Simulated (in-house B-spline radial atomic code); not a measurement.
**Cs⁻: highest level by several methods**

Aim: see how far minus the highest orbital energy of Cs⁻ stands from its tabulated electron affinity, method by method.

The numbers are computed with in-house B-spline radial atomic code version 1 (scalar-relativistic (X2C), several functionals, spin-polarised; spherical all-electron atom at the radial basis limit), except any that are marked as measured or tabulated.

**What was measured.**

CRC Handbook (2014) and Andersen reports: electron affinity of Cs 0.471626 eV.

How close the calculation comes is told below.

## (1) Starting point

| Property | Result |
| --- | --- |
| element | caesium (Z = 55) |
| charge | -1 |
| electrons | 56 |
| configuration | [Xe] 6s2 |
| nucleus | Fermi, rms radius 4.804 fm |

Outer shells as boxes (Hund's rule):

[Xe] 6s2
```
[Xe] core
6s [↑↓]
```

Where spins are not typed, each open shell is filled with up spins first.

The anion's configuration is assumed.

## (2) ωB97X, a range-separated hybrid

Input settings:

```ini
Z = 55
electrons = 56.0
configuration = [Xe] 6s2
hamiltonian = x2c
method = wb97x
spin_polarised = True
nucleus = fermi
rms_radius = 4.8041
mass_number = 133
atomic_mass = 132.905451958
speed_of_light = 137.035999084
```

From the run's result record (rounded, not every field):

```text
{
  "status": "converged",
  "scf [iteration, energy, orbital gradient]": [
    [1, -7782.32819985, 0.487],
    [2, -7784.24551031, 0.24],
    [3, -7786.42159082, 0.0344],
    [4, -7786.4810623, 0.00973],
    [5, -7786.48698853, 0.00327],
    [6, -7786.48805973, 0.00146],
    [7, -7786.48843708, 0.00084],
    [8, -7786.48857743, 0.000538],
    [9, -7786.48862948, 0.000267],
    [10, -7786.48864274, 9.67e-05],
    [11, -7786.48864529, 2.47e-05],
    [12, -7786.48864553, 5.67e-06],
    [13, -7786.48864554, 9.84e-07],
    [14, -7786.48864554, 2.05e-07]
  ],
  "energy [hartree]": {"total": -7786.48864554, "kinetic": 8293.76099973, "nuclear": -18944.6967225, "coulomb": 3059.25316006, "exact_exchange": -37.7980317144, "xc": -157.008051132},
  "orbitals [hartree, bohr; up spins, the down spins are equal]": [
    ["name", "occ", "eps", "<r>", "<r^2>", "<1/r>", "r_max"],
    ["1s up", 1.0, -1315.4144, 0.025476, 0.00089057, 62.636, 0.01603],
    ["2s up", 1.0, -206.98764, 0.11155, 0.014742, 14.299, 0.094757],
    ["2p up", 3.0, -185.79899, 0.097888, 0.011712, 13.078, 0.075845],
    ["3s up", 1.0, -43.319347, 0.29848, 0.10195, 5.0692, 0.27257],
    ["3p up", 3.0, -36.455863, 0.29645, 0.10199, 4.7022, 0.26655],
    ["3d up", 5.0, -26.307028, 0.27339, 0.088287, 4.4261, 0.22039],
    ["4s up", 1.0, -8.3036015, 0.69489, 0.54504, 2.0479, 0.64318],
    ["4p up", 3.0, -6.0891604, 0.73917, 0.62167, 1.8602, 0.67347],
    ["4d up", 5.0, -2.8246057, 0.83638, 0.81442, 1.5834, 0.72178],
    ["5s up", 1.0, -1.0476719, 1.758, 3.4922, 0.75079, 1.5519],
    ["5p up", 3.0, -0.51131611, 2.0957, 5.0321, 0.62109, 1.777],
    ["6s up", 1.0, -0.02132615, 7.2965, 63.659, 0.17678, 5.1745]
  ],
  "sum_r [bohr^k]": {"-1": 351.6244, "1": 50.84302, "2": 179.259},
  "radius_at_0.001 [bohr]": 5.171,
  "radius_enclosing [bohr]": {"0.5": 0.4373, "0.9": 1.977, "0.99": 8.621},
  "slater [hartree]": {
    "F0(5p up,5p up)": 0.43087,
    "F2(5p up,5p up)": 0.22999,
    "F0(5p up,5p down)": 0.43087,
    "F2(5p up,5p down)": 0.22999,
    "F0(5p up,6s up)": 0.16573,
    "G1(5p up,6s up)": 0.0081306,
    "F0(5p up,6s down)": 0.16573,
    "F0(5p down,5p down)": 0.43087,
    "F2(5p down,5p down)": 0.22999,
    "F0(5p down,6s up)": 0.16573,
    "F0(5p down,6s down)": 0.16573,
    "G1(5p down,6s down)": 0.0081306,
    "F0(6s up,6s up)": 0.12477,
    "F0(6s up,6s down)": 0.12477,
    "F0(6s down,6s down)": 0.12477
  }
}
```

It took 4.1 s on 1 thread, shared host.

radius_at_0.001 is where the density falls to 0.001 electrons per bohr³.

Radial density 4πr²n(r) and radial functions P(r) = rR(r):

| r (bohr) | 4πr²n | 5p down | 6s down |
| --- | --- | --- | --- |
| 0.00308 | 17.40 | 0.0040 | 0.0161 |
| 0.00495 | 31.56 | 0.0088 | 0.0214 |
| 0.00797 | 51.07 | 0.0193 | 0.0264 |
| 0.0128 | 68.67 | 0.0404 | 0.0279 |
| 0.0206 | 71.38 | 0.0789 | 0.0205 |
| 0.0331 | 62.44 | 0.1340 | -0.0014 |
| 0.0532 | 75.82 | 0.1750 | -0.0324 |
| 0.0856 | 92.96 | 0.1168 | -0.0404 |
| 0.138 | 68.37 | -0.1007 | 0.0116 |
| 0.221 | 79.14 | -0.2546 | 0.0634 |
| 0.356 | 43.47 | 0.0393 | -0.0137 |
| 0.572 | 29.86 | 0.3927 | -0.0927 |
| 0.919 | 19.71 | -0.0526 | 0.0558 |
| 1.48 | 6.893 | -0.7244 | 0.1525 |
| 2.38 | 3.189 | -0.6515 | -0.0641 |
| 3.82 | 0.5584 | -0.2289 | -0.3304 |
| 6.14 | 0.2873 | -0.0304 | -0.3753 |
| 9.88 | 0.1290 | -0.0020 | -0.2540 |
| 15.9 | 0.01474 | -0.0002 | -0.0859 |
| 25.5 | 0.0001671 | 0.0000 | -0.0091 |

On the record's full grid the radial density has clear maxima near r = 0.016, 0.086, 0.22, 0.72 bohr.

X-ray form factor of the spherical density:

| sinθ/λ (1/Å) | f (electrons) |
| --- | --- |
| 0 | 56.000 |
| 0.1 | 50.590 |
| 0.2 | 43.901 |
| 0.3 | 37.928 |
| 0.4 | 33.245 |
| 0.6 | 26.076 |
| 0.8 | 21.079 |
| 1 | 17.899 |
| 1.4 | 13.754 |
| 1.8 | 10.304 |
| 2.5 | 6.514 |
| 4 | 4.098 |
| 6 | 2.251 |

## (3) CAM-B3LYP, a range-separated hybrid

The settings differ from step 2 so:

```diff
@@ -4,3 +4,3 @@
 hamiltonian = x2c
-method = wb97x
+method = camb3lyp
 spin_polarised = True
```

Main fields:

```text
{
  "status": "converged",
  "iterations": 15,
  "energy [hartree]": {"total": -7786.62523103, "kinetic": 8293.81447123, "nuclear": -18944.8114487, "coulomb": 3059.30894432, "exact_exchange": -40.9166054987, "xc": -154.020592429},
  "orbitals [hartree, bohr; up spins, the down spins are equal]": [
    ["name", "occ", "eps", "<r>"],
    ["1s up", 1.0, -1315.9544, 0.025477],
    ["2s up", 1.0, -207.13006, 0.11155],
    ["2p up", 3.0, -185.94194, 0.09788],
    ["3s up", 1.0, -43.3449, 0.29854],
    ["3p up", 3.0, -36.475284, 0.29649],
    ["3d up", 5.0, -26.304247, 0.27342],
    ["4s up", 1.0, -8.2776012, 0.69489],
    ["4p up", 3.0, -6.0571357, 0.73933],
    ["4d up", 5.0, -2.782781, 0.83725],
    ["5s up", 1.0, -1.007178, 1.7515],
    ["5p up", 3.0, -0.47394609, 2.0905],
    ["6s up", 1.0, -0.0027651389, 7.4372]
  ],
  "sum_r [bohr^k]": {"-1": 351.6242, "1": 51.08996, "2": 187.7471}
}
```

Run time: 6.3 s. Hardware: 1 thread, shared host.

## (4) BHandHLYP, a global hybrid

The settings differ from step 3 so:

```diff
@@ -4,3 +4,3 @@
 hamiltonian = x2c
-method = camb3lyp
+method = bhandhlyp
 spin_polarised = True
```

Main fields:

```text
{
  "status": "converged",
  "warnings": ["6s up has a positive eigenvalue: unbound, held by the box", "6s down has a positive eigenvalue: unbound, held by the box"],
  "iterations": 11,
  "energy [hartree]": {"total": -7786.19611213, "kinetic": 8293.16144906, "nuclear": -18943.7193885, "coulomb": 3058.87959188, "exact_exchange": -95.7219629849, "xc": -98.7958015668},
  "orbitals [hartree, bohr; up spins, the down spins are equal]": [
    ["name", "occ", "eps", "<r>"],
    ["1s up", 1.0, -1320.7719, 0.025475],
    ["2s up", 1.0, -209.00095, 0.11151],
    ["2p up", 3.0, -187.52285, 0.097895],
    ["3s up", 1.0, -44.18192, 0.29807],
    ["3p up", 3.0, -37.166687, 0.2961],
    ["3d up", 5.0, -26.78984, 0.27313],
    ["4s up", 1.0, -8.5908299, 0.69482],
    ["4p up", 3.0, -6.2928256, 0.73902],
    ["4d up", 5.0, -2.8759686, 0.8369],
    ["5s up", 1.0, -1.0331117, 1.7536],
    ["5p up", 3.0, -0.47440425, 2.0904],
    ["6s up", 1.0, 0.0055678306, 7.6488]
  ],
  "sum_r [bohr^k]": {"-1": 351.6019, "1": 51.50526, "2": 198.242}
}
```

It took 0.39 s on 1 thread, shared host.

## (5) LC-ωPBE, a range-separated hybrid

The settings differ from step 4 so:

```diff
@@ -4,3 +4,3 @@
 hamiltonian = x2c
-method = bhandhlyp
+method = lc_wpbe
 spin_polarised = True
```

Main fields:

```text
{
  "status": "converged",
  "iterations": 14,
  "energy [hartree]": {"total": -7785.72324672, "kinetic": 8292.90699102, "nuclear": -18942.9877252, "coulomb": 3058.37855577, "exact_exchange": -11.8370205107, "xc": -182.184047765},
  "orbitals [hartree, bohr; up spins, the down spins are equal]": [
    ["name", "occ", "eps", "<r>"],
    ["1s up", 1.0, -1312.9236, 0.025477],
    ["2s up", 1.0, -206.04295, 0.11157],
    ["2p up", 3.0, -184.99647, 0.097882],
    ["3s up", 1.0, -42.939852, 0.29867],
    ["3p up", 3.0, -36.145626, 0.29662],
    ["3d up", 5.0, -26.092306, 0.27357],
    ["4s up", 1.0, -8.1989907, 0.69511],
    ["4p up", 3.0, -6.0225495, 0.73957],
    ["4d up", 5.0, -2.8192372, 0.83699],
    ["5s up", 1.0, -1.0844595, 1.7612],
    ["5p up", 3.0, -0.54204418, 2.0747],
    ["6s up", 1.0, -0.021821118, 7.6193]
  ],
  "sum_r [bohr^k]": {"-1": 351.5936, "1": 51.38065, "2": 187.5942}
}
```

Wall time 4.2 s (1 thread, shared host).

## (6) Hartree-Fock

The settings differ from step 5 so:

```diff
@@ -4,3 +4,3 @@
 hamiltonian = x2c
-method = lc_wpbe
+method = hf
 spin_polarised = True
```

Main fields:

```text
{
  "status": "converged",
  "iterations": 14,
  "energy [hartree]": {"total": -7783.13413064, "kinetic": 8291.75130731, "nuclear": -18939.8023544, "coulomb": 3056.37152446, "exact_exchange": -191.454608006},
  "orbitals [hartree, bohr; up spins, the down spins are equal]": [
    ["name", "occ", "eps", "<r>"],
    ["1s up", 1.0, -1328.6712, 0.025472],
    ["2s up", 1.0, -212.15, 0.11143],
    ["2p up", 3.0, -190.20208, 0.097919],
    ["3s up", 1.0, -45.66147, 0.29733],
    ["3p up", 3.0, -38.410354, 0.29548],
    ["3d up", 5.0, -27.700519, 0.27266],
    ["4s up", 1.0, -9.221994, 0.69488],
    ["4p up", 3.0, -6.7995664, 0.73878],
    ["4d up", 5.0, -3.1453231, 0.83664],
    ["5s up", 1.0, -1.2035107, 1.7701],
    ["5p up", 3.0, -0.57547759, 2.0901],
    ["6s up", 1.0, -0.0087594075, 8.5035]
  ],
  "sum_r [bohr^k]": {"-1": 351.5266, "1": 53.23237, "2": 232.211}
}
```

Wall time 1.2 s (1 thread, shared host).

## (7) PBE0, a global hybrid

The settings differ from step 6 so:

```diff
@@ -4,3 +4,3 @@
 hamiltonian = x2c
-method = hf
+method = pbe0
 spin_polarised = True
```

Main fields:

```text
{
  "status": "converged",
  "warnings": ["6s up has a positive eigenvalue: unbound, held by the box", "6s down has a positive eigenvalue: unbound, held by the box"],
  "iterations": 13,
  "energy [hartree]": {"total": -7785.84794673, "kinetic": 8292.73576291, "nuclear": -18943.4794689, "coulomb": 3059.05727724, "exact_exchange": -47.8569329728, "xc": -146.304585015},
  "orbitals [hartree, bohr; up spins, the down spins are equal]": [
    ["name", "occ", "eps", "<r>"],
    ["1s up", 1.0, -1316.6657, 0.025477],
    ["2s up", 1.0, -207.40212, 0.11155],
    ["2p up", 3.0, -186.14695, 0.097891],
    ["3s up", 1.0, -43.447788, 0.29838],
    ["3p up", 3.0, -36.545501, 0.29636],
    ["3d up", 5.0, -26.333047, 0.27335],
    ["4s up", 1.0, -8.2816995, 0.69487],
    ["4p up", 3.0, -6.0452762, 0.73908],
    ["4d up", 5.0, -2.7444491, 0.83672],
    ["5s up", 1.0, -0.94960951, 1.7491],
    ["5p up", 3.0, -0.42878963, 2.0853],
    ["6s up", 1.0, 0.011757484, 7.4963]
  ],
  "sum_r [bohr^k]": {"-1": 351.5991, "1": 51.16396, "2": 187.6923}
}
```

Wall time 0.46 s (1 thread, shared host).

## (8) All methods side by side

| method | rung | total energy (hartree) | −ε highest (eV) | −ε less tabulated (eV) |
| --- | --- | --- | --- | --- |
| BHandHLYP | global hybrid | -7786.1961 | -0.152 (6s up) | -0.623 |
| PBE0 | global hybrid | -7785.8479 | -0.320 (6s up) | -0.792 |
| ωB97X | range-separated hybrid | -7786.4886 | 0.580 (6s down) | +0.109 |
| CAM-B3LYP | range-separated hybrid | -7786.6252 | 0.075 (6s up) | -0.396 |
| LC-ωPBE | range-separated hybrid | -7785.7232 | 0.594 (6s down) | +0.122 |
| Hartree-Fock | Hartree-Fock | -7783.1341 | 0.238 (6s up) | -0.233 |

What this shows: Against the tabulated electron affinity, 0.471626 eV (measured; CRC Handbook (2014) and Andersen), the best here is ωB97X (+0.109 eV) and the worst PBE0 (-0.792 eV, or 168 %). Mean absolute error by rung: global hybrid 0.71 eV, range-separated hybrid 0.21 eV, Hartree-Fock 0.23 eV. Relativistic terms that these runs lack can be as large as the gaps between close methods, so the nearest may be so by luck. Spin-orbit coupling is left out. With BHandHLYP, PBE0 the last electron is unbound or reaches the edge of the box, so those values hang on the box.

Cost against accuracy (CPU time on one thread of a shared host; * marks runs that also wrote radial tables):

| method | CPU time | miss (eV) |
| --- | --- | --- |
| BHandHLYP* | 0.39 s | -0.623 |
| PBE0* | 0.46 s | -0.792 |
| Hartree-Fock* | 1.2 s | -0.233 |
| ωB97X* | 4.1 s | +0.109 |
| LC-ωPBE* | 4.2 s | +0.122 |
| CAM-B3LYP* | 6.3 s | -0.396 |
